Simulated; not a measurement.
**Cs2LiFeC6N6: field gradients as cell or settings change**

More tests of how the quadrupolar parameters of Cs2LiFeC6N6 respond to changes of cell, atoms or settings. The cell is a COD entry. Its positions were relaxed in an earlier run. Planned: atom 14 (N) moved by 0.15 Å; atom 4 (Fe) moved by 0.05 Å.

Computed with an electronic-structure code (DFT, PBE, plane-wave PAW, default files, scalar-relativistic, unless a step's input says otherwise).

1 further run of the same task is left out (it didn't finish).

**1. The system as given**

It takes space group Fm-3m (No. 225, cubic). Conventional cell: a = 10.571 Å, b = 10.571 Å, c = 10.571 Å, α = 90.00°, β = 90.00°, γ = 90.00°. Cs (site symmetry -43m) is surrounded by 12 N at 3.76 Å and 12 C at 3.81 Å. Around Li (site symmetry m-3m) lie 6 N at 2.21 Å. Fe (site symmetry m-3m) is surrounded by 6 C at 1.90 Å. C (site symmetry 4mm) has 1 N at 1.17 Å as nearest neighbours. N (site symmetry 4mm) has 1 C at 1.17 Å as nearest neighbours.

Structure file:

```
Cs Li Fe C N
1.0
     0.00000    5.28550    5.28550
     5.28550    0.00000    5.28550
     5.28550    5.28550    0.00000
Cs Li Fe C N
2 1 1 6 6
Direct
  0.25000 0.25000 0.25000
  0.75000 0.75000 0.75000
  0.50000 0.50000 0.50000
  0.00000 0.00000 0.00000
  0.82002 0.17998 0.17998
  0.17998 0.82002 0.17998
  0.17998 0.82002 0.82002
  0.82002 0.17998 0.82002
  0.17998 0.17998 0.82002
  0.82002 0.82002 0.17998
  0.70904 0.29096 0.29096
  0.29096 0.70904 0.29096
  0.29096 0.70904 0.70904
  0.70904 0.29096 0.70904
  0.29096 0.29096 0.70904
  0.70904 0.70904 0.29096
```

The earlier run gave: no gap over 0.1 eV on the mesh, largest force 0.003 eV/Å, pressure 0.5 GPa, net moment 1.00 μB.

Like atoms gathered into sites:

| site | atoms | first shell | V_zz (10²¹ V/m²) | η | C_Q (MHz) | m (μB) | B_c (T) |
| --- | --- | --- | --- | --- | --- | --- | --- |
| Cs | 1, 2 | 12 N at 3.76 Å, 12 C at 3.81 Å | 0.00 | – | 0 (¹³³Cs) | 0.00 | 0.1 |
| Li | 3 | 6 N at 2.21 Å | 0.00 | – | 0 (⁷Li) | 0.00 | 0.0 |
| Fe | 4 | 6 C at 1.90 Å | 0.00 | – | – | 0.80 | -5.2 |
| C | 5, 6, 7, 8, … | 1 N at 1.17 Å, 1 Fe at 1.90 Å, angle 180° | -5.14 | 0.00 | – | -0.01 | -1.1 |
| N | 11, 12, 13, 14, … | 1 C at 1.17 Å, 1 Li at 2.21 Å, angle 180°; also 1 Fe at 3.08 Å | -7.58 | 0.00 | -3.74 (¹⁴N) | 0.01 | 0.1 |

C_Q = eQV_zz/h, which is 24.18 MHz for Q = 1 b and V_zz = 10²¹ V/m²; η = (V_xx − V_yy)/V_zz. Q values from Pyykkö, Mol. Phys. 116, 1328 (2018). A dash under C_Q marks elements without a common quadrupolar isotope.

B_c = (2μ₀/3) μB (ρ↑ − ρ↓) at the nucleus, 7.77 T per e/Å³, positive along the run's up direction; orbital and dipolar fields are not in it. One atom of each site is listed; partners with reversed moments have reversed fields.

**2. Atom 14 (N) moved by 0.15 Å**

input.yaml reads:

```yaml
crystal:
  lattice:
    - [0.0, 5.2855, 5.2855]
    - [5.2855, 0.0, 5.2855]
    - [5.2855, 5.2855, 0.0]
  atoms:
    - { symbol: Cs, position: [0.25, 0.25, 0.25] }
    - { symbol: Cs, position: [0.75, 0.75, 0.75] }
    - { symbol: Li, position: [0.5, 0.5, 0.5] }
    - { symbol: Fe, position: [0.0, 0.0, 0.0], spin: 3.0 }
    - { symbol: C, position: [0.8200155972, 0.1799844028, 0.1799844028] }
    - { symbol: C, position: [0.1799844028, 0.8200155972, 0.1799844028] }
    - { symbol: C, position: [0.1799844028, 0.8200155972, 0.8200155972] }
    - { symbol: C, position: [0.8200155972, 0.1799844028, 0.8200155972] }
    - { symbol: C, position: [0.1799844028, 0.1799844028, 0.8200155972] }
    - { symbol: C, position: [0.8200155972, 0.8200155972, 0.1799844028] }
    - { symbol: "N", position: [0.7090416097, 0.2909583903, 0.2909583903] }
    - { symbol: "N", position: [0.2909583903, 0.7090416097, 0.2909583903] }
    - { symbol: "N", position: [0.2909583903, 0.7090416097, 0.7090416097] }
    - { symbol: "N", position: [0.6948518453, 0.3051481547, 0.7232313742] }
    - { symbol: "N", position: [0.2909583903, 0.2909583903, 0.7090416097] }
    - { symbol: "N", position: [0.7090416097, 0.7090416097, 0.2909583903] }
magnetization:
  spin_polarized: true
kpoints:
  mp_grid: { grid: [6, 6, 6] }
scf:
  occupations: { method: fermi_dirac, width: 0.05 }
hamiltonian:
  xc: pbe
  pseudopotentials: { kind: paw }
output:
  forces: true
  stress: true
  populations: true
  efg:
    quadrupole_moments_barn: { Cs: -0.00343, Li: -0.0401, Fe: 0.16, "N": 0.02044 }
    contact_densities: true
```

Command:

```bash
> dft run input.yaml --threads 4 --pin off --max-ram 8192MiB --backend cpu --events-out ev --progress --plain --runs-dir out
```

Log:

```text
Warning: RAYON_NUM_THREADS=4 ignored (pool sized by the plan → 4); use --threads N
Cs: output.efg is read without spin–orbit coupling, which moves field gradients at and beside such atoms by some per cent and up to a factor of two; PAW files take it under magnetization.noncollinear and magnetization.spin_orbit
Engine: dft, x86_64-unknown-linux-gnu
Pseudopotentials: kind: paw
Pseudopotential: Cs, paw, valence charge 9, recommended cutoff 420 eV (normal), Cs.paw
Pseudopotential: Li, paw, valence charge 3, recommended cutoff 420 eV (normal), Li.paw
Pseudopotential: Fe, paw, valence charge 16, recommended cutoff 420 eV (normal), Fe.paw
Pseudopotential: C, paw, valence charge 4, recommended cutoff 420 eV (normal), C.paw
Pseudopotential: N, paw, valence charge 5, recommended cutoff 420 eV (normal), N.paw
Functional definition: PBE
  parameter kappa = 0.804
  parameter beta = 0.06672455060314922
  exchange = pbe_x(kappa = kappa, mu = beta*pi^2/3)
  correlation = pbe_c(beta = beta)
Crystal: 16 atoms, lattice volume = 295.317 Å³
Basis set: ecut = 420 eV, 5817 PW (Γ), exchange–correlation on 100×100×100 points (8 copies of the dense FFT grid, shifted against one another)
Bands: 63, of which v1, the nominal top of the filled ones, is band 46 counted from 1 (45 counted from 0)
Symmetry: 2 space group operations
Space group: Cm (ITA 8), of the structure as read, at distance tolerance 6.7e-5 Å
Magnetic group: BNS 8.32 (UNI 39), of the structure as read, at distance tolerance 6.7e-5 Å
k-points: 68 of 216 (time reversal used)
Non-local potential: Cs, projectors of the file, l = 0: 3, l = 1: 2, l = 2: 2, l = 3: 2
Non-local potential: Li, projectors of the file, l = 0: 3, l = 1: 2, l = 2: 1
Non-local potential: Fe, projectors of the file, l = 0: 3, l = 1: 2, l = 2: 3, l = 3: 1
Non-local potential: C, projectors of the file, l = 0: 2, l = 1: 2, l = 2: 1
Non-local potential: N, projectors of the file, l = 0: 2, l = 1: 2, l = 2: 1
PAW form: soft (Blöchl's): semilocal exchange-correlation on the pseudo side does not see the compensation charge
PAW one-centre angular grid: Cs, 194 points (default); XC on 64 Gauss nodes
PAW one-centre angular grid: Li, 110 points (default); XC on 64 Gauss nodes
PAW one-centre angular grid: Fe, 590 points (default); XC on 64 Gauss nodes
PAW one-centre angular grid: C, 110 points (default); XC on 64 Gauss nodes
PAW one-centre angular grid: N, 110 points (default); XC on 64 Gauss nodes
Initial density: superposition of atomic densities (chi_scale 0.1, normalization cell, long waves kept (reshape's long-wave potential 0.02 eV rms))
Starting moments: Σ|m| = 3 μB on 1 of 16 sites
Initial wavefunctions: pseudopotential atomic-orbital guess
Functional: x = pbe(κ = 0.804, μ = 0.2195149727645171), c = pbe(β = 0.06672455060314922)
SCF iter   1: F=—  HF=-19843.547965 eV  |F-HF|=—  |Δ(HF+E_count)|=         —  Δρ=6.15e-2 (↑6.15e-2 ↓5.71e-2)  dr2=1.79e1  dr2_m=4.66e0  M=1.000 μB ∫|m|=1.316 μB  β_m=0.30  ethr=3.10e-3  ⟨swp⟩=6.0  Hψ=36118  notcnv=0  defer=242
Mixer restart at iter 1: flushing history
preconditioner: auto → Kerker (q_TF=auto, 2.242 Å⁻¹)  [metal: Δε(μ)=0.000 eV  Ē_g=11.853 eV  σ=0.050 eV  W_gap=0.00  n_scr=58 (ndim 8)  ℏωp=19.0 eV  f_vac=0.005  D(μ)=10.36/eV (n_scr^D=64)]
spin=Collinear: Kerker preconditioning applied to the charge; magnetization (m = ρ↑ − ρ↓) channel mixes plain (no charge-response kernel on spin).
SCF iter   2: F=—  HF=-19840.690543 eV  |F-HF|=—  |Δ(HF+E_count)|=    2.86e0  Δρ=4.35e-2 (↑3.88e-2 ↓4.35e-2)  dr2=9.24e0  dr2_m=2.38e0  M=1.000 μB ∫|m|=1.318 μB  β_m=0.62  ethr=3.10e-3  ⟨swp⟩=3.0  Hψ=16133  notcnv=0  defer=1409
SCF iter   3: F=—  HF=-19839.135558 eV  |F-HF|=—  |Δ(HF+E_count)|=    1.55e0  Δρ=2.02e-2 (↑2.02e-2 ↓1.14e-2)  dr2=2.13e0  dr2_m=8.99e-2  M=1.000 μB ∫|m|=1.273 μB  β_m=0.55  ethr=3.10e-3  ⟨swp⟩=4.1  Hψ=17066  notcnv=0  defer=1411
SCF iter   4: F=—  HF=-19838.554017 eV  |F-HF|=—  |Δ(HF+E_count)|=   5.82e-1  Δρ=4.22e-3 (↑4.21e-3 ↓4.22e-3)  dr2=5.54e-1  dr2_m=3.72e-4  M=1.000 μB ∫|m|=1.277 μB  β_m=0.65  ethr=2.34e-3  ⟨swp⟩=2.8  Hψ=17447  notcnv=0  defer=1288
SCF iter   5: F=—  HF=-19838.493141 eV  |F-HF|=—  |Δ(HF+E_count)|=   6.09e-2  Δρ=4.91e-3 (↑3.97e-3 ↓4.91e-3)  dr2=1.86e-1  dr2_m=1.68e-3  M=1.000 μB ∫|m|=1.286 μB  β_m=0.62  ethr=6.09e-4  ⟨swp⟩=3.0  Hψ=15469  notcnv=0  defer=1285
SCF iter   6: F=—  HF=-19838.533620 eV  |F-HF|=—  |Δ(HF+E_count)|=   4.05e-2  Δρ=2.55e-3 (↑1.43e-3 ↓2.55e-3)  dr2=5.40e-2  dr2_m=1.19e-3  M=1.000 μB ∫|m|=1.294 μB  β_m=0.81  ethr=2.05e-4  ⟨swp⟩=2.7  Hψ=15461  notcnv=0  defer=1275
SCF iter   7: F=—  HF=-19838.558198 eV  |F-HF|=—  |Δ(HF+E_count)|=   2.46e-2  Δρ=6.72e-4 (↑5.39e-4 ↓6.72e-4)  dr2=5.88e-3  dr2_m=3.22e-5  M=1.000 μB ∫|m|=1.303 μB  β_m=0.91  ethr=5.94e-5  ⟨swp⟩=2.0  Hψ=15221  notcnv=0  defer=1275
SCF iter   8: F=—  HF=-19838.561932 eV  |F-HF|=—  |Δ(HF+E_count)|=   3.73e-3  Δρ=6.48e-4 (↑6.08e-4 ↓6.48e-4)  dr2=5.26e-3  dr2_m=6.62e-6  M=1.000 μB ∫|m|=1.302 μB  β_m=0.95  ethr=6.46e-6  ⟨swp⟩=2.3  Hψ=14636  notcnv=0  defer=1273
SCF iter   9: F=—  HF=-19838.562514 eV  |F-HF|=—  |Δ(HF+E_count)|=   5.82e-4  Δρ=2.77e-4 (↑2.57e-4 ↓2.77e-4)  dr2=1.04e-3  dr2_m=5.28e-6  M=1.000 μB ∫|m|=1.301 μB  β_m=0.82  ethr=5.78e-6  ⟨swp⟩=2.0  Hψ=13829  notcnv=0  defer=1274
SCF iter  10: F=—  HF=-19838.562372 eV  |F-HF|=—  |Δ(HF+E_count)|=   1.43e-4  Δρ=1.89e-4 (↑1.75e-4 ↓1.89e-4)  dr2=4.24e-4  dr2_m=2.11e-6  M=1.000 μB ∫|m|=1.301 μB  β_m=0.91  ethr=1.15e-6  ⟨swp⟩=2.0  Hψ=13070  notcnv=0  defer=1274
SCF iter  11: F=—  HF=-19838.562369 eV  |F-HF|=—  |Δ(HF+E_count)|=   2.83e-6  Δρ=6.26e-5 (↑4.79e-5 ↓6.26e-5)  dr2=5.48e-5  dr2_m=1.65e-6  M=1.000 μB ∫|m|=1.301 μB  β_m=0.94  ethr=4.66e-7  ⟨swp⟩=2.3  Hψ=12393  notcnv=0  defer=1274
SCF iter  12: F=—  HF=-19838.562365 eV  |F-HF|=—  |Δ(HF+E_count)|=   4.31e-6  Δρ=3.53e-5 (↑2.42e-5 ↓3.53e-5)  dr2=7.62e-6  dr2_m=4.81e-7  M=1.000 μB ∫|m|=1.301 μB  β_m=0.97  ethr=6.03e-8  ⟨swp⟩=2.0  Hψ=12564  notcnv=0  defer=1274
SCF iter  13: F=—  HF=-19838.562369 eV  |F-HF|=—  |Δ(HF+E_count)|=   4.74e-6  Δρ=2.40e-5 (↑1.18e-5 ↓2.40e-5)  dr2=2.58e-6  dr2_m=3.34e-7  M=1.000 μB ∫|m|=1.301 μB  β_m=0.99  ethr=8.37e-9  ⟨swp⟩=2.0  Hψ=13799  notcnv=0  defer=1274
SCF iter  14: F=—  HF=-19838.562372 eV  |F-HF|=—  |Δ(HF+E_count)|=   2.31e-6  Δρ=1.77e-5 (↑1.01e-5 ↓1.77e-5)  dr2=1.30e-6  dr2_m=1.63e-7  M=1.000 μB ∫|m|=1.301 μB  β_m=0.99  ethr=2.84e-9  ⟨swp⟩=2.0  Hψ=14728  notcnv=0  defer=1274
SCF iter  15: F=—  HF=-19838.562372 eV  |F-HF|=—  |Δ(HF+E_count)|=   2.65e-7  Δρ=1.60e-5 (↑9.41e-6 ↓1.60e-5)  dr2=1.23e-6  dr2_m=1.29e-7  M=1.000 μB ∫|m|=1.301 μB  β_m=1.00  ethr=1.43e-9  ⟨swp⟩=2.0  Hψ=14315  notcnv=0  defer=1274
SCF iter  16: F=—  HF=-19838.562372 eV  |F-HF|=—  |Δ(HF+E_count)|=   2.83e-7  Δρ=1.05e-5 (↑8.17e-6 ↓1.05e-5)  dr2=9.05e-7  dr2_m=1.60e-8  M=1.000 μB ∫|m|=1.301 μB  β_m=1.00  ethr=1.35e-9  ⟨swp⟩=2.0  Hψ=14824  notcnv=0  defer=1274
SCF iter  17: F=—  HF=-19838.562372 eV  |F-HF|=—  |Δ(HF+E_count)|=   2.99e-7  Δρ=4.49e-6 (↑2.25e-6 ↓4.49e-6)  dr2=1.18e-7  dr2_m=1.13e-8  M=1.000 μB ∫|m|=1.301 μB  β_m=1.00  ethr=9.94e-10  ⟨swp⟩=2.0  Hψ=13044  notcnv=0  defer=1274
SCF iter  18: F=—  HF=-19838.562373 eV  |F-HF|=—  |Δ(HF+E_count)|=   1.05e-7  Δρ=4.74e-6 (↑4.10e-6 ↓4.74e-6)  dr2=1.87e-7  dr2_m=4.77e-9  M=1.000 μB ∫|m|=1.301 μB  β_m=0.85  ethr=1.29e-10  ⟨swp⟩=2.0  Hψ=14824  notcnv=0  defer=1274
SCF iter  19: F=-19838.562373 eV  HF=-19838.562373 eV  |F-HF|=3.63e-8  |Δ(HF+E_count)|=   1.71e-8  Δρ=2.52e-6 (↑2.00e-6 ↓2.52e-6)  dr2=5.41e-8  dr2_m=1.29e-9  M=1.000 μB ∫|m|=1.301 μB  ethr=1.10e-10  ⟨swp⟩=13.0  Hψ=48930  notcnv=0
SCF 1 converged in 19 iterations: F = -19838.562373 eV  dr2 = 5.41e-8
SCF converged after 19 iterations
Magnetization: 1.0000 μB (46.0000 up, 45.0000 down)
Absolute magnetization: 1.3012 μB (∫|ρ↑−ρ↓|, with the PAW one-centre terms)
Spin contamination: 0.0137 ħ² per cell (⟨S²⟩ above its minimum at these occupations)
Per-site moments (μB) at R_I (Å): [(0.0003449867661915692, 1.5091747648784566), (0.00034498676619166803, 1.5091747648784568), (-0.0006379647518635815, 0.9115337781572136), (0.8012582664448121, 0.7848287378245049), (-0.00720943683250336, 0.4839062340182813), (-0.0071939205266181834, 0.4839062340182813), (-0.00720651411321703, 0.4839062340182809), (-0.007468031396680799, 0.4878460399919164), (-0.007175985157647571, 0.4839062340182813), (-0.007175985157647539, 0.4839062340182809), (0.012743650308656658, 0.4839062340182813), (0.012738254173619757, 0.4839062340182813), (0.012958107096574405, 0.4839062340182809), (0.013530149139858316, 0.4878460399919164), (0.012673855377675637, 0.4839062340182813), (0.012673855377675606, 0.4839062340182809)]
Free energy (F): -19838.562373 eV
Harris-Foulkes:  -19838.562373 eV  (|F-HF|=3.63e-8)
Internal energy: -19838.489483 eV  (E = F + TS)
E sigma→0 (E₀):  -19838.525928 eV
Entropy (-TS):   -0.072890 eV (-4.556 meV/atom)
Fermi energy:    2.351860 eV
--- Per-component energies (eV) ---
  E_band       = -898.988511
  E_kinetic    = 1945.348752
  E_local      = -8404.564995  (includes V_loc(G=0)·N_el)
  E_nonlocal   = 686.500821
  E_hartree    = 3290.842810
  E_xc         = -1113.494877
  E_vxc        = -1215.287964  (∫ρ·V_xc dr)
  E_paw        = -12870.580832  (= ΣΔE_a)
  E_vpaw       = -492.659433  (= ΣTr[D̂ρ^β])
  E_aug_tail   = 0.001552  (compensation charges beyond the density's cutoff)
  E_ewald      = -3372.542714
  E_smearing   = -0.072890  (= −TS)
  E_closure    = 0.000000  (closes the sum)
  Σ components = -19838.562373   (vs F -19838.562373, Δ=0.00e0)
--- Forces (eV/Å), atoms counted from 1 ---
  atom   1  Cs    -0.00675670     0.00031225     0.01450233
  atom   2  Cs    -0.00675670     0.00031225    -0.01450233
  atom   3  Li     0.05892472    -0.01259472     0.00000000
  atom   4  Fe    -0.17629299    -0.01271158     0.00000000
  atom   5  C     -0.00461422    -0.00816575     0.00000000
  atom   6  C      0.03793593     0.00504022     0.00000000
  atom   7  C     -0.02368877     0.01697601     0.00000000
  atom   8  C      0.50803821    -0.89396413     0.00000000
  atom   9  C      0.00272779     0.00256186     0.00673363
  atom  10  C      0.00272779     0.00256186    -0.00673363
  atom  11  N      0.03066682     0.05412512     0.00000000
  atom  12  N     -0.00966090    -0.00509886     0.00000000
  atom  13  N      0.04811961    -0.06912640     0.00000000
  atom  14  N     -0.43906363     0.91415397     0.00000000
  atom  15  N     -0.01115471     0.00282961    -0.00165526
  atom  16  N     -0.01115471     0.00282961     0.00165526
  max |Σ_I F_I| component: 4.13e-5 eV/Å
--- Stress (GPa, compression-positive) ---
        0.499025      -0.078818       0.000000
       -0.078818      -0.026927       0.000000
        0.000000       0.000000       0.508650
  P = ⅓ Tr σ = 0.3269 GPa (3.269 kbar)
--- PAW observables at the nuclei: V_zz in 10²¹ V/m², potentials from the cell's mean, atoms counted from 1 ---
  atom   1  Cs V_zz =    -0.158980   η = 0.6076   by run symmetry: allowed   C_q = +0.0132 MHz
            electrostatic potential = -9370.717085 V   contact ρ = 1900597.409121 e/Å³   contact ρ_s (e/Å³): all electrons +0.017271, valence +0.015534
  atom   2  Cs V_zz =    -0.158980   η = 0.6076   by run symmetry: allowed   C_q = +0.0132 MHz
            electrostatic potential = -9370.717085 V   contact ρ = 1900597.409121 e/Å³   contact ρ_s (e/Å³): all electrons +0.017271, valence +0.015534
  atom   3  Li V_zz =    +0.014245   η = 0.7281   by run symmetry: allowed   C_q = -0.0138 MHz
            electrostatic potential = -167.494756 V   contact ρ = 94.349810 e/Å³   contact ρ_s (e/Å³): all electrons -0.002646, valence -0.002545
  atom   4  Fe V_zz =    +0.635921   η = 0.6682   by run symmetry: allowed   C_q = +2.4602 MHz
            electrostatic potential = -3197.772825 V   contact ρ = 100583.056727 e/Å³   contact ρ_s (e/Å³): all electrons -0.669263, valence +1.344767
  atom   5  C  V_zz =    -5.167521   η = 0.0042   by run symmetry: allowed
            electrostatic potential = -411.139842 V   contact ρ = 871.115247 e/Å³   contact ρ_s (e/Å³): all electrons -0.145023, valence -0.155814
  atom   6  C  V_zz =    -5.135871   η = 0.0001   by run symmetry: allowed
            electrostatic potential = -411.152116 V   contact ρ = 871.103217 e/Å³   contact ρ_s (e/Å³): all electrons -0.145505, valence -0.156209
  atom   7  C  V_zz =    -5.107688   η = 0.0065   by run symmetry: allowed
            electrostatic potential = -411.171864 V   contact ρ = 871.092604 e/Å³   contact ρ_s (e/Å³): all electrons -0.146218, valence -0.156913
  atom   8  C  V_zz =    -5.127388   η = 0.0013   by run symmetry: allowed
            electrostatic potential = -411.063828 V   contact ρ = 871.108203 e/Å³   contact ρ_s (e/Å³): all electrons -0.145271, valence -0.156395
  atom   9  C  V_zz =    -5.140147   η = 0.0035   by run symmetry: allowed
            electrostatic potential = -411.153325 V   contact ρ = 871.103996 e/Å³   contact ρ_s (e/Å³): all electrons -0.145470, valence -0.156125
  atom  10  C  V_zz =    -5.140147   η = 0.0035   by run symmetry: allowed
            electrostatic potential = -411.153325 V   contact ρ = 871.103996 e/Å³   contact ρ_s (e/Å³): all electrons -0.145470, valence -0.156125
  atom  11  N  V_zz =    -7.529350   η = 0.0003   by run symmetry: allowed   C_q = -3.7213 MHz
            electrostatic potential = -510.667638 V   contact ρ = 1418.171420 e/Å³   contact ρ_s (e/Å³): all electrons +0.016551, valence +0.047821
  atom  12  N  V_zz =    -7.571630   η = 0.0021   by run symmetry: allowed   C_q = -3.7422 MHz
            electrostatic potential = -510.687975 V   contact ρ = 1418.221201 e/Å³   contact ρ_s (e/Å³): all electrons +0.016313, valence +0.047581
  atom  13  N  V_zz =    -7.626862   η = 0.0004   by run symmetry: allowed   C_q = -3.7695 MHz
            electrostatic potential = -510.713332 V   contact ρ = 1418.278723 e/Å³   contact ρ_s (e/Å³): all electrons +0.016184, valence +0.048010
  atom  14  N  V_zz =    -7.438459   η = 0.0120   by run symmetry: allowed   C_q = -3.6764 MHz
            electrostatic potential = -510.624088 V   contact ρ = 1418.291442 e/Å³   contact ρ_s (e/Å³): all electrons +0.017931, valence +0.050548
  atom  15  N  V_zz =    -7.568750   η = 0.0248   by run symmetry: allowed   C_q = -3.7408 MHz
            electrostatic potential = -510.688371 V   contact ρ = 1418.216262 e/Å³   contact ρ_s (e/Å³): all electrons +0.016440, valence +0.047542
  atom  16  N  V_zz =    -7.568750   η = 0.0248   by run symmetry: allowed   C_q = -3.7408 MHz
            electrostatic potential = -510.688371 V   contact ρ = 1418.216262 e/Å³   contact ρ_s (e/Å³): all electrons +0.016440, valence +0.047542
--- Band table (eV; the first three rows and the last of 136) ---
  k-point 0 ↑: bands = ["-84.8872", "-50.9746", "-50.9229", "-50.8845", "-40.1563", "-17.9109", "-17.8963", "-14.3139", "-14.1494", "-14.1484", "-14.1214", "-14.0699", "-14.0264", "-5.7626", "-4.8367", "-4.8363", "-4.8353", "-4.7559", "-4.7527", "-4.7508", "-3.1993", "-3.1590", "-3.1472", "-3.1175", "-3.1119", "-1.9015", "-1.4583", "-1.4462", "-1.4368", "-0.5754", "-0.5159", "-0.4748", "-0.3724", "-0.3450", "-0.1825", "-0.1705", "-0.1695", "0.2001", "0.2078", "0.2171", "0.3499", "0.3628", "0.3633", "1.3736", "1.4055", "1.4383", "6.0673", "6.1121", "6.8689", "6.8958", "6.9141", "7.2670", "7.5174", "7.5210", "7.5646", "8.2811", "8.3069", "8.4563", "8.4638", "8.5365", "9.7916", "9.8740", "10.0039"]
[... 3 lines left out ...]
--- Löwdin populations: 16 sites ---
  site symbol       q [e]    m [muB]
     0     Cs      8.1445    -0.0000
     1     Cs      8.1445    -0.0000
     2     Li      2.3640    -0.0013
     3     Fe     15.3761     0.9269
     4      C      4.1006    -0.0274
     5      C      4.1014    -0.0273
     6      C      4.1029    -0.0273
     7      C      4.1026    -0.0278
     8      C      4.1016    -0.0272
     9      C      4.1016    -0.0272
    10      N      5.2900     0.0394
    11      N      5.2874     0.0394
    12      N      5.2844     0.0400
    13      N      5.2901     0.0411
    14      N      5.2877     0.0392
    15      N      5.2877     0.0392
  spilling = 0.006955 (of n_electrons = 91.000000)
```

It took 73 s on 4 threads of an x86-64 CPU, shared host; peak memory 2 GiB.

At the end: no gap over 0.1 eV on the mesh, largest force 1.028 eV/Å, pressure 0.3 GPa, net moment 1.00 μB.

Against step 1 (V_zz in 10²¹ V/m²):

| site | atoms | V_zz, PBE relaxed | V_zz, moved | η, PBE relaxed | η, moved | m, PBE relaxed (μB) | m, moved (μB) |
| --- | --- | --- | --- | --- | --- | --- | --- |
| Cs | 1, 2 | 0.00 | -0.16 | – | 0.61 | 0.00 | 0.00 |
| Li | 3 | 0.00 | 0.014 | – | 0.73 | 0.00 | 0.00 |
| Fe | 4 | 0.00 | 0.64 | – | 0.67 | 0.80 | 0.80 |
| C | 5 | -5.14 | -5.17 | 0.00 | 0.00 | -0.01 | -0.01 |
| C | 6 | -5.14 | -5.14 | 0.00 | 0.00 | -0.01 | -0.01 |
| C | 7 | -5.14 | -5.11 | 0.00 | 0.01 | -0.01 | -0.01 |
| C | 8 | -5.14 | -5.13 | 0.00 | 0.00 | -0.01 | -0.01 |
| C | 9, 10 | -5.14 | -5.14 | 0.00 | 0.00 | -0.01 | -0.01 |
| N | 11 | -7.58 | -7.53 | 0.00 | 0.00 | 0.01 | 0.01 |
| N | 12 | -7.58 | -7.57 | 0.00 | 0.00 | 0.01 | 0.01 |
| N | 13 | -7.58 | -7.63 | 0.00 | 0.00 | 0.01 | 0.01 |
| N | 14 | -7.58 | -7.44 | 0.00 | 0.01 | 0.01 | 0.01 |
| N | 15, 16 | -7.58 | -7.57 | 0.00 | 0.02 | 0.01 | 0.01 |

The sizes of the gradients above 0.15 moved by 0.6 % in the median, over a factor of two at the site that moves most (small gradients counted from 0.15; Fe, 0.00 to 0.64).

(Part 1 of 2 ends here.)
